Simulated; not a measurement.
# CH₅BClN: a spread of methods and bases

How do the results and run time of CH₅BClN respond when the settings are drawn wide?

Method: the settings change from run to run; program: unnamed code, Gaussian basis.

**1. The molecule**

An earlier PBE0-D4 in a triple-zeta def2 set relaxation fixed the geometry.

SMILES `NCBCl`, 9 atoms, charge 0, spin multiplicity 1.

Atoms are counted from 1 here; the program's logs count them from 0.

Bond lengths: N1–C2 1.444 Å, N1–H5 1.011 Å, N1–H6 1.010 Å, C2–B3 1.549 Å, C2–H7 1.112 Å, C2–H8 1.100 Å, B3–Cl4 1.749 Å, B3–H9 1.193 Å. Angles: C2–N1–H5 111.5°, C2–N1–H6 112.1°, H5–N1–H6 108.4°, N1–C2–B3 117.7°, N1–C2–H7 114.9°, N1–C2–H8 110.4°, B3–C2–H7 102.2°, B3–C2–H8 107.0°, H7–C2–H8 103.3°, C2–B3–Cl4 121.6°, C2–B3–H9 121.3°, Cl4–B3–H9 116.9°.

Coordinates:

```xyz
9
CH5BClN
N    -0.9825    0.9020    0.1036
C     0.1044    0.0533    0.5320
B     0.5773   -1.0556   -0.4402
Cl    0.0542   -1.0972   -2.1081
H    -0.9103    1.1293   -0.8789
H    -1.0205    1.7646    0.6276
H     1.0535    0.5864    0.7614
H    -0.1459   -0.4394    1.4830
H     1.3582   -1.8897   -0.0976
```

**2. SVWN5/def2-TZVPD**

This run has atoms shaken by 0.08 Å, a point charge of -1.00 e beside it.

The input, in.yaml:

```yaml
crystal:
  periodic: [false, false, false]
  atoms:
    - {symbol: N, position_ang: [-0.967463, 0.954326, 0.094578]}
    - {symbol: C, position_ang: [0.035970, 0.103116, 0.603711]}
    - {symbol: B, position_ang: [0.523982, -1.083407, -0.508135]}
    - {symbol: Cl, position_ang: [-0.019893, -1.189247, -2.157936]}
    - {symbol: H, position_ang: [-0.848945, 1.084555, -0.850108]}
    - {symbol: H, position_ang: [-1.037602, 1.852375, 0.629261]}
    - {symbol: H, position_ang: [1.048496, 0.529257, 0.603975]}
    - {symbol: H, position_ang: [-0.250311, -0.656534, 1.443381]}
    - {symbol: H, position_ang: [1.318656, -1.898208, -0.049521]}
basis:
  gaussian: {orbitals: def2-TZVPD, point_charges: [{charge: -1.00, position_ang: [5.675, -0.187, 0.881]}]}
hamiltonian: {xc: {name: SVWN5}}
output: {forces: true}
```

On the command line:

```console
dft run in.yaml --threads 2 --pin off --events-out ev --progress --plain --max-ram 4352MiB
```

Log, cut to the lines that bear on the results:

```text
Functional definition: SVWN5
  name "SVWN5"
  cite "Dirac, Proc. Camb. Phil. Soc. 26, 376 (1930) doi:10.1017/S0305004100016108"
  cite "Slater, Phys. Rev. 81, 385 (1951) doi:10.1103/PhysRev.81.385"
  cite "Vosko, Wilk & Nusair, Can. J. Phys. 58, 1200 (1980) doi:10.1139/p80-159"
[...]
1053 factors; their error is unknown
[...]
mean field -15738.55741814 eV, -578.3813171393 hartree, gradient 2.9e-5 eV, S^2 0.000000; 0 other end points of the search recorded, 0 dependent functions left out
[...]
reference -15738.55747651 eV, -578.3813192842 hartree; 20, 20 occupied and 182, 182 virtual orbitals, 1053 factors
Total energy: -15738.55747651 eV, -578.3813192842 hartree
Atom 0 at    -0.967463     0.954326     0.094578 Å, force    -0.836977     0.529578     3.923128 eV/Å
Atom 1 at     0.035970     0.103116     0.603711 Å, force     0.190453    -3.764460    -2.427354 eV/Å
Atom 2 at     0.523982    -1.083407    -0.508135 Å, force    -0.297944     1.012658     2.061125 eV/Å
Atom 3 at    -0.019893    -1.189247    -2.157936 Å, force     0.005261     0.197812     0.228624 eV/Å
Atom 4 at    -0.848945     1.084555    -0.850108 Å, force     0.133935     0.711460    -3.006668 eV/Å
Atom 5 at    -1.037602     1.852375     0.629261 Å, force     0.034019    -0.765151    -0.790795 eV/Å
Atom 6 at     1.048496     0.529257     0.603975 Å, force     0.573654     0.177647     1.125241 eV/Å
Atom 7 at    -0.250311    -0.656534     1.443381 Å, force     0.571541     1.611544    -0.625377 eV/Å
Atom 8 at     1.318656    -1.898208    -0.049521 Å, force    -0.319314     0.275665    -0.479638 eV/Å
Dipole moment:     0.372988     0.198860     0.160709 e Å
```

Wall time 1.8 s (2 threads of Arm Neoverse V2, shared host).

Largest force 4.483 eV/Å, dipole 2.17 D.

**3. HSE06/aug-cc-pVTZ**

Set apart from the defaults: relativity set to scalar, high accuracy.

The input, in.yaml:

```yaml
crystal:
  periodic: [false, false, false]
  atoms:
    - {symbol: N, position_ang: [-0.982547, 0.902013, 0.103634]}
    - {symbol: C, position_ang: [0.104444, 0.053280, 0.532040]}
    - {symbol: B, position_ang: [0.577314, -1.055562, -0.440190]}
    - {symbol: Cl, position_ang: [0.054158, -1.097158, -2.108094]}
    - {symbol: H, position_ang: [-0.910288, 1.129303, -0.878914]}
    - {symbol: H, position_ang: [-1.020481, 1.764642, 0.627623]}
    - {symbol: H, position_ang: [1.053505, 0.586350, 0.761361]}
    - {symbol: H, position_ang: [-0.145860, -0.439398, 1.483030]}
    - {symbol: H, position_ang: [1.358154, -1.889671, -0.097590]}
basis:
  gaussian: {orbitals: aug-cc-pVTZ}
hamiltonian: {xc: {name: HSE06}, pseudopotentials: {relativity: scalar}}
accuracy: high
output: {forces: true}
```

The command is unchanged.

Log, cut to the lines that bear on the results:

```text
Functional definition: HSE06
  name "HSE06"
  cite "Heyd, Scuseria & Ernzerhof, J. Chem. Phys. 118, 8207 (2003) doi:10.1063/1.1564060"
  cite "Krukau, Vydrov, Izmaylov & Scuseria, J. Chem. Phys. 125, 224106 (2006) doi:10.1063/1.2404663"
  cite "Heyd & Scuseria, J. Chem. Phys. 120, 7274 (2004) doi:10.1063/1.1668634"
  cite "Ernzerhof & Perdew, J. Chem. Phys. 109, 3313 (1998) doi:10.1063/1.476928"
  cite "Perdew, Burke & Ernzerhof, Phys. Rev. Lett. 77, 3865 (1996) doi:10.1103/PhysRevLett.77.3865"
  parent pbe
[...]
  # The whole range is PBE's own exchange, as in plane waves. The composition of these papers is wPBEh.
[...]
4551 factors; integrals over basis functions are off by at most 3.9e-9 eV
160 factors; integrals over basis functions are off by at most 2.0e-9 eV
[...]
Total energy: -15836.57900698 eV, -581.9835440877 hartree
Relativity: scalar
Atom 0 at    -0.982547     0.902013     0.103634 Å, force    -0.002227     0.062000    -0.002801 eV/Å
Atom 1 at     0.104444     0.053280     0.532040 Å, force     0.045391    -0.054685     0.029929 eV/Å
Atom 2 at     0.577314    -1.055562    -0.440190 Å, force     0.039266    -0.020544     0.048058 eV/Å
Atom 3 at     0.054158    -1.097158    -2.108094 Å, force    -0.011976    -0.007169    -0.048068 eV/Å
Atom 4 at    -0.910288     1.129303    -0.878914 Å, force    -0.014918     0.002378     0.026693 eV/Å
Atom 5 at    -1.020481     1.764642     0.627623 Å, force    -0.007633    -0.017925    -0.023477 eV/Å
Atom 6 at     1.053505     0.586350     0.761361 Å, force    -0.031751    -0.005980    -0.002086 eV/Å
Atom 7 at    -0.145860    -0.439398     1.483030 Å, force     0.003881     0.018997    -0.022354 eV/Å
Atom 8 at     1.358154    -1.889671    -0.097590 Å, force    -0.020033     0.022928    -0.005893 eV/Å
Dipole moment:     0.204012     0.240369     0.207695 e Å
```

Wall time 50 s (2 threads of Arm Neoverse V2, shared host); peak memory 2.9 GiB.

Largest force 0.077 eV/Å, dipole 1.81 D.

**4. PBEsol/pcseg-2**

This run has density fitting with def2-universal-jkfit, D4 dispersion.

Edit in.yaml of step 3 so:

```diff
@@ -13,5 +13,3 @@
 basis:
-  gaussian: {orbitals: aug-cc-pVTZ}
-hamiltonian: {xc: {name: HSE06}, pseudopotentials: {relativity: scalar}}
-accuracy: high
-output: {forces: true}
+  gaussian: {orbitals: pcseg-2, fitting: {mean_field: def2-universal-jkfit}}
+hamiltonian: {xc: {name: PBEsol}, dispersion: d4}
```

Launched as before.

Log:

```text
Functional definition: PBEsol
  name "PBEsol"
  cite "Perdew et al., Phys. Rev. Lett. 100, 136406 (2008) doi:10.1103/PhysRevLett.100.136406"
  cite "Perdew, Burke & Ernzerhof, Phys. Rev. Lett. 77, 3865 (1996) doi:10.1103/PhysRevLett.77.3865"
  parent pbesol
  exchange = pbesol_x
  correlation = pbesol_c
445 factors; integrals over basis functions are off by at most 1.1e0 eV
mean field evaluation 1: about -15754.0712 eV, gradient 7.8e1 eV
mean field evaluation 2: about -15683.9599 eV, gradient 1.5e2 eV
mean field evaluation 4: about -15767.1031 eV, gradient 1.5e1 eV
mean field evaluation 8: about -15767.7163 eV, gradient 1.3e-1 eV
mean field evaluation 16: about -15767.7154 eV, gradient 3.1e-5 eV
mean field -15767.71536758 eV, -579.4528520173 hartree, gradient 3.1e-5 eV, S^2 0.000000; 0 other end points of the search recorded, 0 dependent functions left out
reference -15767.71541413 eV, -579.4528537280 hartree; 20, 20 occupied and 174, 174 virtual orbitals, 445 factors
Total energy: -15767.76625956 eV, -579.4547222629 hartree
```

Run time: 1.6 s. Hardware: 2 threads of Arm Neoverse V2, shared host.

**5. wB97X-V/cc-pVTZ-DK**

This run has coordinates scaled by 0.92.

The input, in.yaml:

```yaml
crystal:
  periodic: [false, false, false]
  atoms:
    - {symbol: N, position_ang: [-0.903944, 0.829852, 0.095343]}
    - {symbol: C, position_ang: [0.096089, 0.049017, 0.489477]}
    - {symbol: B, position_ang: [0.531129, -0.971117, -0.404975]}
    - {symbol: Cl, position_ang: [0.049825, -1.009385, -1.939447]}
    - {symbol: H, position_ang: [-0.837465, 1.038959, -0.808601]}
    - {symbol: H, position_ang: [-0.938843, 1.623471, 0.577413]}
    - {symbol: H, position_ang: [0.969225, 0.539442, 0.700452]}
    - {symbol: H, position_ang: [-0.134191, -0.404246, 1.364388]}
    - {symbol: H, position_ang: [1.249502, -1.738497, -0.089783]}
basis:
  gaussian: {orbitals: cc-pVTZ-DK}
hamiltonian: {xc: {name: wB97X-V}}
output: {forces: true}
```

The command is unchanged.

Log, cut to the lines that bear on the results:

```text
Functional definition: wB97X-V
  name "wB97X-V"
  cite "Mardirossian & Head-Gordon, Phys. Chem. Chem. Phys. 16, 9904 (2014) doi:10.1039/C3CP54374A"
  cite "Becke, J. Chem. Phys. 107, 8554 (1997) doi:10.1063/1.475007"
  cite "Vydrov & Van Voorhis, J. Chem. Phys. 133, 244103 (2010) doi:10.1063/1.3521275"
[...]
      + integral(e_c_pw_opposite_spin*poly(b97_u_opposite, cos0, cos1)) + vv10(b, c)
1146 factors; their error is unknown
249 factors; integrals over basis functions are off by at most 2.0e-5 eV
[...]
mean field -15845.42861035 eV, -582.3087610131 hartree, gradient 3.1e-5 eV, S^2 0.000000; 0 other end points of the search recorded, 0 dependent functions left out
[...]
reference -15845.42860865 eV, -582.3087609506 hartree; 20, 20 occupied and 174, 174 virtual orbitals, 1146 factors
Total energy: -15845.42860865 eV, -582.3087609506 hartree
Relativity: scalar
Atom 0 at    -0.903944     0.829852     0.095343 Å, force    -4.088191    -0.883086     0.230281 eV/Å
Atom 1 at     0.096089     0.049017     0.489477 Å, force     0.542653    -0.412040     1.121999 eV/Å
Atom 2 at     0.531129    -0.971117    -0.404975 Å, force     1.154851    -1.402657     0.725865 eV/Å
Atom 3 at     0.049825    -1.009385    -1.939447 Å, force    -1.477287    -0.276785    -4.989811 eV/Å
Atom 4 at    -0.837465     1.038959    -0.808601 Å, force    -0.077312     1.128139    -4.632235 eV/Å
Atom 5 at    -0.938843     1.623471     0.577413 Å, force    -0.577149     4.075929     2.455594 eV/Å
Atom 6 at     0.969225     0.539442     0.700452 Å, force     3.138092     1.620560     0.812440 eV/Å
Atom 7 at    -0.134191    -0.404246     1.364388 Å, force    -0.621653    -1.773923     3.301518 eV/Å
Atom 8 at     1.249502    -1.738497    -0.089783 Å, force     2.005997    -2.076137     0.974349 eV/Å
Dipole moment:     0.169067     0.257074     0.144661 e Å
```

It took 9 s on 2 threads of Arm Neoverse V2, shared host; peak memory 0.54 GiB.

Largest force 5.211 eV/Å, dipole 1.63 D.

**6. B97M-V/6-31G**

This run has finite nuclei, high accuracy.

The input, in.yaml:

```yaml
crystal:
  periodic: [false, false, false]
  atoms:
    - {symbol: N, position_ang: [-0.982547, 0.902013, 0.103634]}
    - {symbol: C, position_ang: [0.104444, 0.053280, 0.532040]}
    - {symbol: B, position_ang: [0.577314, -1.055562, -0.440190]}
    - {symbol: Cl, position_ang: [0.054158, -1.097158, -2.108094]}
    - {symbol: H, position_ang: [-0.910288, 1.129303, -0.878914]}
    - {symbol: H, position_ang: [-1.020481, 1.764642, 0.627623]}
    - {symbol: H, position_ang: [1.053505, 0.586350, 0.761361]}
    - {symbol: H, position_ang: [-0.145860, -0.439398, 1.483030]}
    - {symbol: H, position_ang: [1.358154, -1.889671, -0.097590]}
basis:
  gaussian: {orbitals: 6-31G, nuclear_model: gaussian}
hamiltonian: {xc: {name: B97M-V}}
accuracy: high
output: {forces: true}
```

The command is unchanged.

Log, cut to the lines that bear on the results:

```text
Functional definition: B97M-V
  name "B97M-V"
  cite "Mardirossian & Head-Gordon, J. Chem. Phys. 142, 074111 (2015) doi:10.1063/1.4907719"
  cite "Becke, J. Chem. Phys. 107, 8554 (1997) doi:10.1063/1.475007"
  cite "Vydrov & Van Voorhis, J. Chem. Phys. 133, 244103 (2010) doi:10.1063/1.3521275"
  # Of w^i u^j: cxij and so on, Table III.
[...]
  gx(w, u) = cx00 + cx01*u + cx02*u^2 + (cx10 + cx11*u)*w
  gss(w, u) = css00 + css02*u^2 + css10*w + (css32*w^3 + css42*w^4)*u^2
  gos(w, u) = cos00 + cos01*u + cos03*u^3 + cos10*w + cos32*w^3*u^2
[...]
      + integral(e_c_pw_mod_opposite_spin*gos(b97_w_opposite, b97_u_opposite)) + vv10(b, c)
1301 factors; integrals over basis functions are off by at most 4.0e-9 eV
[...]
mean field -15802.90168057 eV, -580.7459251694 hartree, gradient 2.8e-8 eV, S^2 0.000000; 0 other end points of the search recorded, 0 dependent functions left out
[...]
Total energy: -15802.90168448 eV, -580.7459253132 hartree
Atom 0 at    -0.982547     0.902013     0.103634 Å, force     0.143633     0.401471    -0.192280 eV/Å
Atom 1 at     0.104444     0.053280     0.532040 Å, force     0.244992    -0.443171     0.147599 eV/Å
Atom 2 at     0.577314    -1.055562    -0.440190 Å, force     0.340062    -0.054234     1.138936 eV/Å
Atom 3 at     0.054158    -1.097158    -2.108094 Å, force    -0.362706    -0.037013    -1.174459 eV/Å
Atom 4 at    -0.910288     1.129303    -0.878914 Å, force    -0.206609    -0.062294    -0.162592 eV/Å
Atom 5 at    -1.020481     1.764642     0.627623 Å, force    -0.229142     0.040005     0.168300 eV/Å
Atom 6 at     1.053505     0.586350     0.761361 Å, force     0.113608     0.074470     0.088909 eV/Å
Atom 7 at    -0.145860    -0.439398     1.483030 Å, force    -0.017545     0.041244    -0.008224 eV/Å
Atom 8 at     1.358154    -1.889671    -0.097590 Å, force    -0.026293     0.039522    -0.006189 eV/Å
Dipole moment:     0.278698     0.322087     0.267427 e Å
```

It took 24 s on 2 threads of Arm Neoverse V2, shared host.

Largest force 1.230 eV/Å, dipole 2.42 D.

[end of part 1 of 2]
